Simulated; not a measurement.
# TiHCl (singlet): correlated methods under varied settings

Aim: run TiHCl (singlet) at one geometry under a spread of methods and options, and see what each costs and gives.

Method: the settings change from run to run; program: unnamed code, Gaussian basis.

32 further runs of the same task are left out: 8 for a known fault of the program, 12 that didn't finish, 12 set aside as unsound or not needed. Runs told in other sessions of the task aren't counted.

## 1. What is computed

The geometry is a PBE0/def2-TZVP stationary point (not a proven minimum) of the parent state, kept for this charge and spin.

3 atoms, charge 0, spin multiplicity 1.

Atoms are counted from 1 here; the program's logs count them from 0.

Bond lengths: Ti1–Cl2 2.255 Å, Ti1–H3 1.805 Å. Angles: Cl2–Ti1–H3 180.0°.

## 2. HF/def2-SVP

Contents of in.yaml:

```yaml
crystal:
  periodic: [false, false, false]
  atoms:
    - {symbol: Ti, position_ang: [0.000000, 0.000000, 0.149900]}
    - {symbol: Cl, position_ang: [0.000000, 0.000000, -2.105000]}
    - {symbol: H, position_ang: [0.000000, 0.000000, 1.955100]}
basis:
  gaussian: {orbitals: def2-SVP, fitting: {mean_field: def2-universal-jkfit}}
magnetization: {spin_polarized: false}
hamiltonian: {xc: hf, pseudopotentials: {relativity: none}}
output: {orbitals: {seedname: orbitals}}
```

Command:

```bash
$ dft run in.yaml --threads 1 --pin off --events-out ev --progress --plain --max-ram 2393MiB
```

Standard output:

```text
Functional definition: HF
  name "HF"
  cite "Fock, Z. Phys. 61, 126 (1930) doi:10.1007/BF01340294"
  parent pbe
  exchange = exact_x
  correlation = 0
410 factors; integrals over basis functions are off by at most 3.5e-1 eV
mean field evaluation 1: about -35591.0167 eV, gradient 3.3e1 eV
mean field evaluation 2: about -35594.0094 eV, gradient 3.5e1 eV
mean field evaluation 4: about -35598.2264 eV, gradient 2.2e0 eV
mean field evaluation 8: about -35598.2873 eV, gradient 5.6e-3 eV
mean field evaluation 16: about -35598.3488 eV, gradient 3.8e0 eV
mean field evaluation 32: about -35597.7489 eV, gradient 3.9e0 eV
mean field evaluation 64: about -35598.8750 eV, gradient 6.4e0 eV
mean field -35599.05391458 eV, -1308.2411014552 hartree, gradient 1.6e-5 eV, S^2 0.000000; 3 other end points of the search recorded, 0 dependent functions left out
reference -35599.05391458 eV, -1308.2411014552 hartree; 20, 20 occupied and 34, 34 virtual orbitals, 410 factors
Total energy: -35599.05391458 eV, -1308.2411014552 hartree
```

Run time: 1.1 s. Hardware: 1 thread of Arm Neoverse V1, shared host.

## 3. CCSD on RHF/def2-TZVP

Contents of in.yaml:

```yaml
crystal:
  periodic: [false, false, false]
  atoms:
    - {symbol: Ti, position_ang: [0.000000, 0.000000, 0.149900]}
    - {symbol: Cl, position_ang: [0.000000, 0.000000, -2.105000]}
    - {symbol: H, position_ang: [0.000000, 0.000000, 1.955100]}
basis:
  gaussian: {orbitals: def2-TZVP}
magnetization: {spin_polarized: false}
correlation: {method: ccsd, electrons: outside_noble_gas}
output: {forces: true}
```

The command is unchanged.

Standard output, shortened:

```text
Functional definition: HF
  name "HF"
  cite "Fock, Z. Phys. 61, 126 (1930) doi:10.1007/BF01340294"
  parent pbe
[...]
664 factors; integrals over basis functions are off by at most 1.5e-3 eV
[...]
mean field -35606.39711602 eV, -1308.5109591308 hartree, gradient 6.6e-6 eV, S^2 0.000000; 13 other end points of the search recorded, 0 dependent functions left out; unrestricted orbitals would lower it
[...]
determinant -35606.39711602 eV, -1308.5109591308 hartree, with singles and doubles -35614.28747807 eV, -1308.8009245880 hartree
determinant -35605.62559911 eV, -1308.4826064074 hartree, with singles and doubles -35613.94419888 eV, -1308.7883093103 hartree
determinant -35605.11055996 eV, -1308.4636790678 hartree, with singles and doubles -35613.17256674 eV, -1308.7599523524 hartree
[...]
unrestricted determinant -35607.40937769 eV, -1308.5481590611 hartree, S^2 0.9842
14 core orbitals not correlated: weight in the atoms' cores, before any rotation towards them, 0.998 or more for the frozen orbitals, at most 0.001 for the correlated occupied ones
reference -35606.39711602 eV, -1308.5109591308 hartree; 6, 6 occupied and 68, 68 virtual orbitals, 664 factors
second order -6.82941140 eV of doubles, -0.00000000 eV of singles
cycle   1  -7.92666095 eV  change   -2.4e-6 eV  update   6.4e-6
[...]
cycle  16  -7.92666676 eV  change   -5.8e-8 eV  update   6.2e-7
[...]
Total energy: -35614.32378277 eV, -1308.8022587612 hartree
Atom 0 at     0.000000     0.000000     0.149900 Å, force    -0.000000     0.000000     0.570341 eV/Å
Atom 1 at     0.000000     0.000000    -2.105000 Å, force     0.000000    -0.000000    -1.003849 eV/Å
Atom 2 at     0.000000     0.000000     1.955100 Å, force    -0.000000    -0.000000     0.433508 eV/Å
Dipole moment:     0.000000    -0.000000     0.153749 e Å
```

It took 24 s on 1 thread of Arm Neoverse V1, shared host.

From the report: correlation -7.9267 eV; T1 0.016; largest double amplitude 0.15.

## 4. NEVPT4(SD)(4,4)/STO-3G

Contents of in.yaml:

```yaml
crystal:
  periodic: [false, false, false]
  atoms:
    - {symbol: Ti, position_ang: [0.000000, 0.000000, 0.149900]}
    - {symbol: Cl, position_ang: [0.000000, 0.000000, -2.105000]}
    - {symbol: H, position_ang: [0.000000, 0.000000, 1.955100]}
basis:
  gaussian: {orbitals: STO-3G}
hamiltonian: {pseudopotentials: {relativity: scalar}}
correlation: {method: fic_nevpt4_sd, electrons: valence, active_space: {window: {electrons: 4, orbitals: 4}}}
scf: {lower_state_search: light}
```

Launched as before.

Standard output, shortened:

```text
Functional definition: HF
  name "HF"
  cite "Fock, Z. Phys. 61, 126 (1930) doi:10.1007/BF01340294"
  parent pbe
[...]
350 factors; integrals over basis functions are off by at most 3.2e-4 eV
[...]
mean field -35361.91208716 eV, -1299.5263000384 hartree, gradient 1.1e-6 eV, S^2 0.000000; 0 other end points of the search recorded, 0 dependent functions left out; unrestricted orbitals would lower it
reference -35361.91208716 eV, -1299.5263000384 hartree; 20, 20 occupied and 8, 8 virtual orbitals, 350 factors
state -35362.82882911 eV, -1299.5599896834 hartree
state -35362.82882911 eV, -1299.5599896834 hartree; corrected -35365.19414789 eV, -1299.6469135455 hartree
state -35362.64854262 eV, -1299.5533642772 hartree
state -35362.64854262 eV, -1299.5533642772 hartree; corrected -35365.24262173 eV, -1299.6486949261 hartree
state -35362.64854262 eV, -1299.5533642772 hartree; corrected -35365.24262173 eV, -1299.6486949261 hartree
the orbitals are reached from a further start. From the first start the search ends at -35362.82871463 eV, -1299.5599854763 hartree
WARN: the results are in doubt because another end's mean lies 0.180 eV lower, and its corrected mean 0.048 eV higher
Total energy: -35365.24262173 eV, -1299.6486949261 hartree
Relativity: scalar
In doubt: another end's mean lies 0.180 eV lower, and its corrected mean 0.048 eV higher
```

It took 2.6 s on 1 thread of Arm Neoverse V1, shared host.

From the report: 18 determinants; active occupations 2.00, 1.89, 0.06, 0.06. Mind the lines of doubt at the end of the log.

## 5. CASSCF(6,5)/def2-SVP

Contents of in.yaml:

```yaml
crystal:
  periodic: [false, false, false]
  atoms:
    - {symbol: Ti, position_ang: [0.000000, 0.000000, 0.149900]}
    - {symbol: Cl, position_ang: [0.000000, 0.000000, -2.105000]}
    - {symbol: H, position_ang: [0.000000, 0.000000, 1.955100]}
basis:
  gaussian: {orbitals: def2-SVP}
correlation: {active_space: {window: {electrons: 6, orbitals: 5}, states: [{multiplicity: 1, weights: [1, 1, 1, 1]}]}}
output: {forces: true}
```

Launched as before.

Standard output, shortened:

```text
Functional definition: HF
  name "HF"
  cite "Fock, Z. Phys. 61, 126 (1930) doi:10.1007/BF01340294"
  parent pbe
[...]
982 factors; integrals over basis functions are off by at most 1.7e-7 eV
[...]
mean field -35599.05486099 eV, -1308.2411362355 hartree, gradient 5.8e-6 eV, S^2 0.000000; 16 other end points of the search recorded, 0 dependent functions left out
reference -35599.05486099 eV, -1308.2411362355 hartree; 20, 20 occupied and 34, 34 virtual orbitals, 982 factors
state -35599.95112407 eV, -1308.2740732959 hartree
state -35599.62674662 eV, -1308.2621526448 hartree
state -35599.62674662 eV, -1308.2621526447 hartree
state -35599.35596479 eV, -1308.2522015961 hartree
[...]
Total energy: -35599.64014553 eV, -1308.2626450454 hartree
Atom 0 at     0.000000     0.000000     0.149900 Å, force     0.000000     0.000000     0.527085 eV/Å
Atom 1 at     0.000000     0.000000    -2.105000 Å, force     0.000000    -0.000000    -1.108509 eV/Å
Atom 2 at     0.000000     0.000000     1.955100 Å, force    -0.000000    -0.000000     0.581424 eV/Å
Dipole moment:     0.000000    -0.000000     0.186413 e Å
```

Wall time 24 s (1 thread of Arm Neoverse V1, shared host).

From the report: 100 determinants; active occupations (of the averaged states) 2.00, 2.00, 0.74, 0.64, 0.64.

## 6. BCCD(T) on UHF/def2-mTZVP

Contents of in.yaml:

```yaml
crystal:
  periodic: [false, false, false]
  atoms:
    - {symbol: Ti, position_ang: [0.000000, 0.000000, 0.149900]}
    - {symbol: Cl, position_ang: [0.000000, 0.000000, -2.105000]}
    - {symbol: H, position_ang: [0.000000, 0.000000, 1.955100]}
basis:
  gaussian: {orbitals: def2-mTZVP}
magnetization: {spin_polarized: true, initial_magnetization: 0}
correlation: {method: bccd_t, electrons: outside_noble_gas, diis_vectors: 12}
accuracy: high
```

Launched as before.

Standard output, shortened:

```text
Functional definition: HF
  name "HF"
  cite "Fock, Z. Phys. 61, 126 (1930) doi:10.1007/BF01340294"
  parent pbe
[...]
1038 factors; integrals over basis functions are off by at most 3.9e-9 eV
[...]
mean field -35607.09366533 eV, -1308.5365568459 hartree, gradient 1.3e-8 eV, S^2 0.984488; 23 other end points of the search recorded, 0 dependent functions left out
determinant -35607.09366533 eV, -1308.5365568459 hartree, with singles and doubles -35612.82313985 eV, -1308.7471111509 hartree
determinant -35607.02451645 eV, -1308.5340156715 hartree, with singles and doubles -35612.81226630 eV, -1308.7467115554 hartree
determinant -35606.88545893 eV, -1308.5289054019 hartree, with singles and doubles -35612.51048048 eV, -1308.7356211312 hartree
determinant -35606.80671904 eV, -1308.5260117641 hartree, with singles and doubles -35612.33207378 eV, -1308.7290648058 hartree
[...]
determinant -35606.80671904 eV, -1308.5260117641 hartree, with singles and doubles -35612.75662943 eV, -1308.7446669382 hartree
determinant -35606.77034044 eV, -1308.5246748754 hartree, with singles and doubles -35612.81763375 eV, -1308.7469088054 hartree
14 core orbitals not correlated: weight in the atoms' cores, before any rotation towards them, 0.998 or more for the frozen orbitals, at most 0.001 for the correlated occupied ones
reference -35607.09366533 eV, -1308.5365568459 hartree; 6, 6 occupied and 38, 38 virtual orbitals, 1038 factors
second order -4.99678677 eV of doubles, -0.00000000 eV of singles
cycle   1  -6.00422407 eV  change    2.3e-2 eV  update   2.9e-2
[...]
cycle  81  -6.00156064 eV  change  -4.9e-10 eV  update  5.3e-10
perturbative correction -0.27030716 eV, -0.0099336048 hartree
WARN: the results are in doubt because among natural orbitals full CI differs from the method by +1.287 eV
Total energy: -35613.36553313 eV, -1308.7670437363 hartree
In doubt: among natural orbitals full CI differs from the method by +1.287 eV
```

Run time: 85 s. Hardware: 1 thread of Arm Neoverse V1, shared host.

From the report: ⟨S²⟩ of the determinant 0.984 (pure singlet: 0.00); correlation -6.2719 eV; largest double amplitude 0.16. The determinant of BCCD(T) (⟨S²⟩ 0.98) is far from a pure spin state, so its energy mixes those of several spin states; that is harmless only where they are near-degenerate. The program marks this result as in doubt; its last lines say why.

## 7. All runs side by side

 † marks a result that the program doubts.

```tsv
level	correlated	functions	energy (eV)	time
HF/def2-SVP		54	-35599.0539	1.1 s
CCSD on RHF/def2-TZVP	outside noble gas	88	-35614.3238	24 s
NEVPT4(SD)(4,4)/STO-3G (relativity set) †	valence	28	-35365.2426	2.6 s
CASSCF(6,5)/def2-SVP (mean of several states)		54	-35599.6401	24 s
BCCD(T) on UHF/def2-mTZVP †	outside noble gas	58	-35613.3655	85 s
```

## 8. Outcome

```
quantity                              value
    runs                                  5
quickest                 HF/def2-SVP, 1.1 s
 slowest  BCCD(T) on UHF/def2-mTZVP †, 85 s
```

**Reading.** Total energies in different bases, with other cores or another treatment of relativity can't be set against each other. BCCD(T) on UHF/def2-mTZVP † took 81 times as long as HF/def2-SVP; the jobs differ in more than the method.
